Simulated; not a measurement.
**NbH (quintet): r2SCAN, PBE0 over a scan of the distance Nb1–H2, def2-TZVP**

Aim: run NbH (quintet) with these functionals over a scan of the distance Nb1–H2, and hold them against the top wave-function level at the same points.

Program: an electronic-structure code, Gaussian basis. Level of theory: def2-TZVP, all electrons in the functionals. These are calculated values, not measurements.

The runs, in order: r2SCAN, PBE0, at 1.401 Å; 1.610 Å; 1.764 Å; 1.933 Å; 2.104 Å; 2.417 Å; 2.835 Å; 3.250 Å; 3.816 Å; 4.749 Å; 5.901 Å.

21 further runs of the same task are left out: 6 for a known fault of the program, 12 that didn't finish, 3 set aside as unsound or not needed. Runs told in other sessions of the task aren't counted.

**1. What is computed**

The geometry derives from a PBE0/def2-TZVP stationary point (not a proven minimum). One bond is set to the value named and the two fragments are kept rigid. No spin-orbit coupling is included. Elements past krypton take def2 core potentials.

2 atoms, charge 0, spin multiplicity 5.

Atoms are counted from 1 here; the program's logs count them from 0.

Bond lengths: Nb1–H2 1.764 Å.

No dispersion term is added.

The geometry shown and the zero of energy belong to the point 1.764 Å. The yardstick, FCI, and other wave-function levels (R restricted, U unrestricted, valence and pair active spaces) come from earlier runs.

**2. r2SCAN, 1.401 Å**

in.yaml

```yaml
crystal:
  periodic: [false, false, false]
  atoms:
    - {symbol: Nb, position_ang: [0.000000, 0.000000, 0.000000]}
    - {symbol: H, position_ang: [0.000000, 0.000000, 1.401000]}
basis:
  gaussian: {orbitals: def2-TZVP}
magnetization: {spin_polarized: true, initial_magnetization: 4}
hamiltonian: {xc: {name: r2SCAN}}
output: {forces: true}
```

The run is started by

```bash
$ dft run in.yaml --threads 1 --pin off --events-out ev --progress --plain --max-ram 2393MiB
```

Output:

```text
Functional definition: r2SCAN
  name "r2SCAN"
  cite "Furness, Kaplan, Ning, Perdew & Sun, J. Phys. Chem. Lett. 11, 8208 (2020) doi:10.1021/acs.jpclett.0c02405"
  cite "Furness, Kaplan, Ning, Perdew & Sun, J. Phys. Chem. Lett. 11, 9248 (2020) doi:10.1021/acs.jpclett.0c03077"
  parent r2scan
  parameter k0 = 0.174
  parameter k1 = 0.065
  parameter a1 = 4.9479
  exchange = r2scan_x(k0 = k0, k1 = k1, a1 = a1)
  correlation = r2scan_c
362 factors; their error is unknown
mean field evaluation 1: about -1557.4464 eV, gradient 2.7e1 eV
mean field evaluation 2: about -1529.6990 eV, gradient 5.7e1 eV
mean field evaluation 4: about -1562.1790 eV, gradient 5.7e0 eV
mean field evaluation 8: about -1562.3544 eV, gradient 1.2e-1 eV
mean field evaluation 16: about -1562.3512 eV, gradient 2.7e-4 eV
mean field evaluation 32: about -1562.3511 eV, gradient 2.6e-6 eV
mean field evaluation 64: about -1562.2924 eV, gradient 3.5e0 eV
mean field -1562.35116992 eV, -57.4153464950 hartree, gradient 5.3e-6 eV, S^2 6.007982; 9 other end points of the search recorded, 0 dependent functions left out
the calculation of the forces begins
reference -1562.35119243 eV, -57.4153473223 hartree; 9, 5 occupied and 37, 41 virtual orbitals, 362 factors
Total energy: -1562.35119243 eV, -57.4153473223 hartree
Atom 0 at     0.000000     0.000000     0.000000 Å, force    -0.000000     0.000000    -8.379389 eV/Å
Atom 1 at     0.000000     0.000000     1.401000 Å, force     0.000000    -0.000000     8.379389 eV/Å
Dipole moment:     0.000000    -0.000000    -0.315347 e Å
```

Run time: 8.5 s. Hardware: 1 thread of Intel Xeon at 2.60GHz, shared host.

From the report: ⟨S²⟩ of the determinant 6.008 (pure quintet: 6.00).

**3. r2SCAN, 1.610 Å**

in.yaml: that of step 2 with these lines changed.

```diff
@@ -4,3 +4,3 @@
     - {symbol: Nb, position_ang: [0.000000, 0.000000, 0.000000]}
-    - {symbol: H, position_ang: [0.000000, 0.000000, 1.401000]}
+    - {symbol: H, position_ang: [0.000000, 0.000000, 1.610000]}
 basis:
```

Launched as before.

Output, shortened:

```text
Functional definition: r2SCAN
  name "r2SCAN"
  cite "Furness, Kaplan, Ning, Perdew & Sun, J. Phys. Chem. Lett. 11, 8208 (2020) doi:10.1021/acs.jpclett.0c02405"
  cite "Furness, Kaplan, Ning, Perdew & Sun, J. Phys. Chem. Lett. 11, 9248 (2020) doi:10.1021/acs.jpclett.0c03077"
  parent r2scan
[...]
362 factors; their error is unknown
[...]
mean field -1563.39018096 eV, -57.4535294465 hartree, gradient 4.8e-6 eV, S^2 6.014126; 9 other end points of the search recorded, 0 dependent functions left out
[...]
reference -1563.39020357 eV, -57.4535302773 hartree; 9, 5 occupied and 37, 41 virtual orbitals, 362 factors
Total energy: -1563.39020357 eV, -57.4535302773 hartree
Atom 0 at     0.000000     0.000000     0.000000 Å, force    -0.000000    -0.000000    -2.309659 eV/Å
Atom 1 at     0.000000     0.000000     1.610000 Å, force     0.000000     0.000000     2.309659 eV/Å
Dipole moment:     0.000000    -0.000000    -0.398239 e Å
```

Run time: 10 s. Hardware: 1 thread of Intel Xeon at 2.60GHz, shared host.

From the report: ⟨S²⟩ of the determinant 6.014 (pure quintet: 6.00).

**4. r2SCAN, 1.764 Å**

in.yaml

```yaml
crystal:
  periodic: [false, false, false]
  atoms:
    - {symbol: Nb, position_ang: [0.000000, 0.000000, 0.000000]}
    - {symbol: H, position_ang: [0.000000, 0.000000, 1.764200]}
basis:
  gaussian: {orbitals: def2-TZVP}
magnetization: {spin_polarized: true, initial_magnetization: 4}
hamiltonian: {xc: {name: r2SCAN}}
```

The command is unchanged.

Output, shortened:

```text
Functional definition: r2SCAN
  name "r2SCAN"
  cite "Furness, Kaplan, Ning, Perdew & Sun, J. Phys. Chem. Lett. 11, 8208 (2020) doi:10.1021/acs.jpclett.0c02405"
  cite "Furness, Kaplan, Ning, Perdew & Sun, J. Phys. Chem. Lett. 11, 9248 (2020) doi:10.1021/acs.jpclett.0c03077"
  parent r2scan
[...]
362 factors; their error is unknown
[...]
mean field -1563.55253758 eV, -57.4594959422 hartree, gradient 2.8e-6 eV, S^2 6.021314; 8 other end points of the search recorded, 0 dependent functions left out
reference -1563.55256069 eV, -57.4594967913 hartree; 9, 5 occupied and 37, 41 virtual orbitals, 362 factors
Total energy: -1563.55256069 eV, -57.4594967913 hartree
```

It took 12 s on 1 thread of Intel Xeon at 2.60GHz, shared host.

From the report: ⟨S²⟩ of the determinant 6.021 (pure quintet: 6.00).

**5. r2SCAN, 1.933 Å**

in.yaml

```yaml
crystal:
  periodic: [false, false, false]
  atoms:
    - {symbol: Nb, position_ang: [0.000000, 0.000000, 0.000000]}
    - {symbol: H, position_ang: [0.000000, 0.000000, 1.933000]}
basis:
  gaussian: {orbitals: def2-TZVP}
magnetization: {spin_polarized: true, initial_magnetization: 4}
hamiltonian: {xc: {name: r2SCAN}}
output: {forces: true}
```

Launched as before.

Output, shortened:

```text
Functional definition: r2SCAN
  name "r2SCAN"
  cite "Furness, Kaplan, Ning, Perdew & Sun, J. Phys. Chem. Lett. 11, 8208 (2020) doi:10.1021/acs.jpclett.0c02405"
  cite "Furness, Kaplan, Ning, Perdew & Sun, J. Phys. Chem. Lett. 11, 9248 (2020) doi:10.1021/acs.jpclett.0c03077"
  parent r2scan
[...]
362 factors; their error is unknown
[...]
mean field -1563.42918385 eV, -57.4549627763 hartree, gradient 2.3e-6 eV, S^2 6.033748; 8 other end points of the search recorded, 0 dependent functions left out
[...]
reference -1563.42920773 eV, -57.4549636536 hartree; 9, 5 occupied and 37, 41 virtual orbitals, 362 factors
Total energy: -1563.42920773 eV, -57.4549636536 hartree
Atom 0 at     0.000000     0.000000     0.000000 Å, force     0.000000     0.000000     1.320681 eV/Å
Atom 1 at     0.000000     0.000000     1.933000 Å, force    -0.000000    -0.000000    -1.320681 eV/Å
Dipole moment:    -0.000000    -0.000000    -0.546474 e Å
```

Run time: 11 s. Hardware: 1 thread of Intel Xeon at 2.60GHz, shared host.

From the report: ⟨S²⟩ of the determinant 6.034 (pure quintet: 6.00).

From 1.764 Å: +0.123 eV.

**6. r2SCAN, 2.104 Å**

in.yaml

```yaml
crystal:
  periodic: [false, false, false]
  atoms:
    - {symbol: Nb, position_ang: [0.000000, 0.000000, 0.000000]}
    - {symbol: H, position_ang: [0.000000, 0.000000, 2.104000]}
basis:
  gaussian: {orbitals: def2-TZVP}
magnetization: {spin_polarized: true, initial_magnetization: 4}
hamiltonian: {xc: {name: r2SCAN}}
```

Same command.

Output, shortened:

```text
Functional definition: r2SCAN
  name "r2SCAN"
  cite "Furness, Kaplan, Ning, Perdew & Sun, J. Phys. Chem. Lett. 11, 8208 (2020) doi:10.1021/acs.jpclett.0c02405"
  cite "Furness, Kaplan, Ning, Perdew & Sun, J. Phys. Chem. Lett. 11, 9248 (2020) doi:10.1021/acs.jpclett.0c03077"
  parent r2scan
[...]
362 factors; their error is unknown
[...]
mean field -1563.14302583 eV, -57.4444466628 hartree, gradient 1.4e-6 eV, S^2 6.055445; 8 other end points of the search recorded, 0 dependent functions left out
reference -1563.14305040 eV, -57.4444475657 hartree; 9, 5 occupied and 37, 41 virtual orbitals, 362 factors
Total energy: -1563.14305040 eV, -57.4444475657 hartree
```

Run time: 12 s. Hardware: 1 thread of Intel Xeon at 2.60GHz, shared host.

From the report: ⟨S²⟩ of the determinant 6.055 (pure quintet: 6.00).

From 1.764 Å: +0.410 eV.

**7. r2SCAN, 2.417 Å**

in.yaml

```yaml
crystal:
  periodic: [false, false, false]
  atoms:
    - {symbol: Nb, position_ang: [0.000000, 0.000000, 0.000000]}
    - {symbol: H, position_ang: [0.000000, 0.000000, 2.417000]}
basis:
  gaussian: {orbitals: def2-TZVP}
magnetization: {spin_polarized: true, initial_magnetization: 4}
hamiltonian: {xc: {name: r2SCAN}}
output: {forces: true}
```

Launched as before.

Output, shortened:

```text
Functional definition: r2SCAN
  name "r2SCAN"
  cite "Furness, Kaplan, Ning, Perdew & Sun, J. Phys. Chem. Lett. 11, 8208 (2020) doi:10.1021/acs.jpclett.0c02405"
  cite "Furness, Kaplan, Ning, Perdew & Sun, J. Phys. Chem. Lett. 11, 9248 (2020) doi:10.1021/acs.jpclett.0c03077"
  parent r2scan
[...]
362 factors; their error is unknown
[...]
mean field -1562.49692856 eV, -57.4207030260 hartree, gradient 5.6e-6 eV, S^2 6.151542; 9 other end points of the search recorded, 0 dependent functions left out
[...]
reference -1562.49695379 eV, -57.4207039532 hartree; 9, 5 occupied and 37, 41 virtual orbitals, 362 factors
Total energy: -1562.49695379 eV, -57.4207039532 hartree
Atom 0 at     0.000000     0.000000     0.000000 Å, force    -0.000000     0.000000     2.039401 eV/Å
Atom 1 at     0.000000     0.000000     2.417000 Å, force     0.000000    -0.000000    -2.039401 eV/Å
Dipole moment:    -0.000000     0.000000    -0.736428 e Å
```

It took 15 s on 1 thread of Intel Xeon at 2.60GHz, shared host.

From the report: ⟨S²⟩ of the determinant 6.152 (pure quintet: 6.00).

From 1.764 Å: +1.056 eV.

**8. r2SCAN, 2.835 Å**

in.yaml: that of step 7 with these lines changed.

```diff
@@ -4,3 +4,3 @@
     - {symbol: Nb, position_ang: [0.000000, 0.000000, 0.000000]}
-    - {symbol: H, position_ang: [0.000000, 0.000000, 2.417000]}
+    - {symbol: H, position_ang: [0.000000, 0.000000, 2.835000]}
 basis:
```

Launched as before.

Output, shortened:

```text
Functional definition: r2SCAN
  name "r2SCAN"
  cite "Furness, Kaplan, Ning, Perdew & Sun, J. Phys. Chem. Lett. 11, 8208 (2020) doi:10.1021/acs.jpclett.0c02405"
  cite "Furness, Kaplan, Ning, Perdew & Sun, J. Phys. Chem. Lett. 11, 9248 (2020) doi:10.1021/acs.jpclett.0c03077"
  parent r2scan
[...]
362 factors; their error is unknown
[...]
mean field -1561.77677896 eV, -57.3942380165 hartree, gradient 3.2e-7 eV, S^2 6.436973; 9 other end points of the search recorded, 0 dependent functions left out
[...]
reference -1561.77680309 eV, -57.3942389031 hartree; 9, 5 occupied and 37, 41 virtual orbitals, 362 factors
Total energy: -1561.77680309 eV, -57.3942389031 hartree
Atom 0 at     0.000000     0.000000     0.000000 Å, force     0.000000     0.000000     1.350770 eV/Å
Atom 1 at     0.000000     0.000000     2.835000 Å, force    -0.000000    -0.000000    -1.350770 eV/Å
Dipole moment:     0.000000     0.000000    -0.706976 e Å
```

Wall time 37 s (1 thread of Intel Xeon at 2.60GHz, shared host).

From the report: ⟨S²⟩ of the determinant 6.437 (pure quintet: 6.00).

From 1.764 Å: +1.776 eV.

**9. r2SCAN, 3.250 Å**

in.yaml

```yaml
crystal:
  periodic: [false, false, false]
  atoms:
    - {symbol: Nb, position_ang: [0.000000, 0.000000, 0.000000]}
    - {symbol: H, position_ang: [0.000000, 0.000000, 3.250000]}
basis:
  gaussian: {orbitals: def2-TZVP}
magnetization: {spin_polarized: true, initial_magnetization: 4}
hamiltonian: {xc: {name: r2SCAN}}
```

Same command.

Output, shortened:

```text
Functional definition: r2SCAN
  name "r2SCAN"
  cite "Furness, Kaplan, Ning, Perdew & Sun, J. Phys. Chem. Lett. 11, 8208 (2020) doi:10.1021/acs.jpclett.0c02405"
  cite "Furness, Kaplan, Ning, Perdew & Sun, J. Phys. Chem. Lett. 11, 9248 (2020) doi:10.1021/acs.jpclett.0c03077"
  parent r2scan
[...]
362 factors; their error is unknown
[...]
mean field -1561.35193225 eV, -57.3786251880 hartree, gradient 9.5e-6 eV, S^2 6.674101; 15 other end points of the search recorded, 0 dependent functions left out
reference -1561.35195516 eV, -57.3786260297 hartree; 9, 5 occupied and 37, 41 virtual orbitals, 362 factors
Total energy: -1561.35195516 eV, -57.3786260297 hartree
```

Wall time 31 s (1 thread of Intel Xeon at 2.60GHz, shared host).

From the report: ⟨S²⟩ of the determinant 6.674 (pure quintet: 6.00). The determinant of r2SCAN (⟨S²⟩ 6.67) is far from a pure spin state, so its energy mixes those of several spin states; that is harmless only where they are near-degenerate.

From 1.764 Å: +2.201 eV.

**10. r2SCAN, 3.816 Å**

in.yaml: that of step 9 with these lines changed.

```diff
@@ -4,3 +4,3 @@
     - {symbol: Nb, position_ang: [0.000000, 0.000000, 0.000000]}
-    - {symbol: H, position_ang: [0.000000, 0.000000, 3.250000]}
+    - {symbol: H, position_ang: [0.000000, 0.000000, 3.816000]}
 basis:
```

Launched as before.

Output, shortened:

```text
Functional definition: r2SCAN
  name "r2SCAN"
  cite "Furness, Kaplan, Ning, Perdew & Sun, J. Phys. Chem. Lett. 11, 8208 (2020) doi:10.1021/acs.jpclett.0c02405"
  cite "Furness, Kaplan, Ning, Perdew & Sun, J. Phys. Chem. Lett. 11, 9248 (2020) doi:10.1021/acs.jpclett.0c03077"
  parent r2scan
[...]
362 factors; their error is unknown
[...]
mean field -1561.06050080 eV, -57.3679152798 hartree, gradient 2.2e-6 eV, S^2 6.841796; 15 other end points of the search recorded, 0 dependent functions left out
reference -1561.06052345 eV, -57.3679161118 hartree; 9, 5 occupied and 37, 41 virtual orbitals, 362 factors
Total energy: -1561.06052345 eV, -57.3679161118 hartree
```

Run time: 40 s. Hardware: 1 thread of Intel Xeon at 2.60GHz, shared host.

From the report: ⟨S²⟩ of the determinant 6.842 (pure quintet: 6.00). The determinant of r2SCAN (⟨S²⟩ 6.84) is far from a pure spin state, so its energy mixes those of several spin states; that is harmless only where they are near-degenerate.

From 1.764 Å: +2.492 eV.

**11. r2SCAN, 4.749 Å**

in.yaml: that of step 10 with these lines changed.

```diff
@@ -4,3 +4,3 @@
     - {symbol: Nb, position_ang: [0.000000, 0.000000, 0.000000]}
-    - {symbol: H, position_ang: [0.000000, 0.000000, 3.816000]}
+    - {symbol: H, position_ang: [0.000000, 0.000000, 4.749000]}
 basis:
```

Launched as before.

Output, shortened:

```text
Functional definition: r2SCAN
  name "r2SCAN"
  cite "Furness, Kaplan, Ning, Perdew & Sun, J. Phys. Chem. Lett. 11, 8208 (2020) doi:10.1021/acs.jpclett.0c02405"
  cite "Furness, Kaplan, Ning, Perdew & Sun, J. Phys. Chem. Lett. 11, 9248 (2020) doi:10.1021/acs.jpclett.0c03077"
  parent r2scan
[...]
362 factors; their error is unknown
[...]
mean field -1560.89252093 eV, -57.3617421333 hartree, gradient 9.2e-6 eV, S^2 6.943689; 19 other end points of the search recorded, 0 dependent functions left out
reference -1560.89254410 eV, -57.3617429846 hartree; 9, 5 occupied and 37, 41 virtual orbitals, 362 factors
Total energy: -1560.89254410 eV, -57.3617429846 hartree
```

Wall time 63 s (1 thread of Intel Xeon at 2.60GHz, shared host).

From the report: ⟨S²⟩ of the determinant 6.944 (pure quintet: 6.00). The determinant of r2SCAN (⟨S²⟩ 6.94) is far from a pure spin state, so its energy mixes those of several spin states; that is harmless only where they are near-degenerate.

From 1.764 Å: +2.660 eV.

**12. r2SCAN, 5.901 Å**

in.yaml

```yaml
crystal:
  periodic: [false, false, false]
  atoms:
    - {symbol: Nb, position_ang: [0.000000, 0.000000, 0.000000]}
    - {symbol: H, position_ang: [0.000000, 0.000000, 5.901000]}
basis:
  gaussian: {orbitals: def2-TZVP}
magnetization: {spin_polarized: true, initial_magnetization: 4}
hamiltonian: {xc: {name: r2SCAN}}
output: {forces: true}
```

The command is unchanged.

Output, shortened:

```text
Functional definition: r2SCAN
  name "r2SCAN"
  cite "Furness, Kaplan, Ning, Perdew & Sun, J. Phys. Chem. Lett. 11, 8208 (2020) doi:10.1021/acs.jpclett.0c02405"
  cite "Furness, Kaplan, Ning, Perdew & Sun, J. Phys. Chem. Lett. 11, 9248 (2020) doi:10.1021/acs.jpclett.0c03077"
  parent r2scan
[...]
362 factors; their error is unknown
[...]
mean field -1560.85420566 eV, -57.3603340732 hartree, gradient 2.8e-6 eV, S^2 7.000878; 29 other end points of the search recorded, 0 dependent functions left out
[...]
reference -1560.85423125 eV, -57.3603350135 hartree; 9, 5 occupied and 37, 41 virtual orbitals, 362 factors
Total energy: -1560.85423125 eV, -57.3603350135 hartree
Atom 0 at     0.000000     0.000000     0.000000 Å, force    -0.000006     0.000015     0.005424 eV/Å
Atom 1 at     0.000000     0.000000     5.901000 Å, force     0.000006    -0.000015    -0.005424 eV/Å
Dipole moment:     0.000015     0.000006    -0.005565 e Å
```

Wall time 65 s (1 thread of Intel Xeon at 2.60GHz, shared host).

From the report: ⟨S²⟩ of the determinant 7.001 (pure quintet: 6.00). The determinant of r2SCAN (⟨S²⟩ 7.00) is far from a pure spin state, so its energy mixes those of several spin states; that is harmless only where they are near-degenerate.

From 1.764 Å: +2.698 eV.

**13. PBE0, 1.401 Å**

in.yaml

```yaml
crystal:
  periodic: [false, false, false]
  atoms:
    - {symbol: Nb, position_ang: [0.000000, 0.000000, 0.000000]}
    - {symbol: H, position_ang: [0.000000, 0.000000, 1.401000]}
basis:
  gaussian: {orbitals: def2-TZVP}
magnetization: {spin_polarized: true, initial_magnetization: 4}
hamiltonian: {xc: {name: PBE0}}
output: {forces: true, orbitals: {seedname: orbitals}}
```

Launched as before.

Output, shortened:

```text
Functional definition: PBE0
  name "PBE0"
  cite "Adamo & Barone, J. Chem. Phys. 110, 6158 (1999) doi:10.1063/1.478522"
  cite "Perdew, Burke & Ernzerhof, Phys. Rev. Lett. 77, 3865 (1996) doi:10.1103/PhysRevLett.77.3865"
  parent pbe
[...]
407 factors; integrals over basis functions are off by at most 1.1e-3 eV
[...]
mean field -1561.23407683 eV, -57.3742940810 hartree, gradient 1.9e-6 eV, S^2 6.007330; 2 other end points of the search recorded, 0 dependent functions left out
[...]
reference -1561.23410738 eV, -57.3742952038 hartree; 9, 5 occupied and 37, 41 virtual orbitals, 407 factors
Total energy: -1561.23410738 eV, -57.3742952038 hartree
Atom 0 at     0.000000     0.000000     0.000000 Å, force     0.000000    -0.000000    -8.297634 eV/Å
Atom 1 at     0.000000     0.000000     1.401000 Å, force    -0.000000     0.000000     8.297634 eV/Å
Dipole moment:     0.000000    -0.000000    -0.344302 e Å
```

Wall time 1.8 s (1 thread of Intel Xeon at 2.60GHz, shared host).

From the report: ⟨S²⟩ of the determinant 6.007 (pure quintet: 6.00).

**14. PBE0, 1.610 Å**

in.yaml: that of step 13 with these lines changed.

```diff
@@ -4,3 +4,3 @@
     - {symbol: Nb, position_ang: [0.000000, 0.000000, 0.000000]}
-    - {symbol: H, position_ang: [0.000000, 0.000000, 1.401000]}
+    - {symbol: H, position_ang: [0.000000, 0.000000, 1.610000]}
 basis:
```

Launched as before.

Output, shortened:

```text
Functional definition: PBE0
  name "PBE0"
  cite "Adamo & Barone, J. Chem. Phys. 110, 6158 (1999) doi:10.1063/1.478522"
  cite "Perdew, Burke & Ernzerhof, Phys. Rev. Lett. 77, 3865 (1996) doi:10.1103/PhysRevLett.77.3865"
  parent pbe
[...]
409 factors; integrals over basis functions are off by at most 8.4e-4 eV
[...]
mean field -1562.26307083 eV, -57.4121089130 hartree, gradient 8.0e-6 eV, S^2 6.012468; 2 other end points of the search recorded, 0 dependent functions left out
[...]
reference -1562.26310135 eV, -57.4121100347 hartree; 9, 5 occupied and 37, 41 virtual orbitals, 409 factors
Total energy: -1562.26310135 eV, -57.4121100347 hartree
Atom 0 at     0.000000     0.000000     0.000000 Å, force    -0.000000     0.000000    -2.285654 eV/Å
Atom 1 at     0.000000     0.000000     1.610000 Å, force     0.000000    -0.000000     2.285654 eV/Å
Dipole moment:     0.000000    -0.000000    -0.435726 e Å
```

Run time: 1.7 s. Hardware: 1 thread of Intel Xeon at 2.60GHz, shared host.

From the report: ⟨S²⟩ of the determinant 6.012 (pure quintet: 6.00).

**15. PBE0, 1.764 Å**

in.yaml

```yaml
crystal:
  periodic: [false, false, false]
  atoms:
    - {symbol: Nb, position_ang: [0.000000, 0.000000, 0.000000]}
    - {symbol: H, position_ang: [0.000000, 0.000000, 1.764200]}
basis:
  gaussian: {orbitals: def2-TZVP}
magnetization: {spin_polarized: true, initial_magnetization: 4}
hamiltonian: {xc: {name: PBE0}}
output: {orbitals: {seedname: orbitals}}
```

The command is unchanged.

Output:

```text
Functional definition: PBE0
  name "PBE0"
  cite "Adamo & Barone, J. Chem. Phys. 110, 6158 (1999) doi:10.1063/1.478522"
  cite "Perdew, Burke & Ernzerhof, Phys. Rev. Lett. 77, 3865 (1996) doi:10.1103/PhysRevLett.77.3865"
  parent pbe
  parameter a = 0.25
  parameter kappa = 0.804
  parameter beta = 0.06672455060314922
  exchange = (1 - a)*pbe_x(kappa = kappa, mu = beta*pi^2/3) + a*exact_x
  correlation = pbe_c(beta = beta)
415 factors; their error is unknown
mean field evaluation 1: about -1560.9570 eV, gradient 1.6e1 eV
mean field evaluation 2: about -1561.2567 eV, gradient 1.5e1 eV
mean field evaluation 4: about -1562.3983 eV, gradient 3.9e-1 eV
mean field evaluation 8: about -1562.4227 eV, gradient 1.9e-2 eV
mean field evaluation 16: about -1562.4227 eV, gradient 3.5e-5 eV
mean field evaluation 32: about -1562.4227 eV, gradient 1.5e-6 eV
mean field -1562.42269189 eV, -57.4179748789 hartree, gradient 1.5e-6 eV, S^2 6.017806; 2 other end points of the search recorded, 0 dependent functions left out
reference -1562.42272245 eV, -57.4179760019 hartree; 9, 5 occupied and 37, 41 virtual orbitals, 415 factors
Total energy: -1562.42272245 eV, -57.4179760019 hartree
```

It took 2.4 s on 1 thread of Intel Xeon at 2.60GHz, shared host.

From the report: ⟨S²⟩ of the determinant 6.018 (pure quintet: 6.00).

(Part 1 of 2 ends here.)
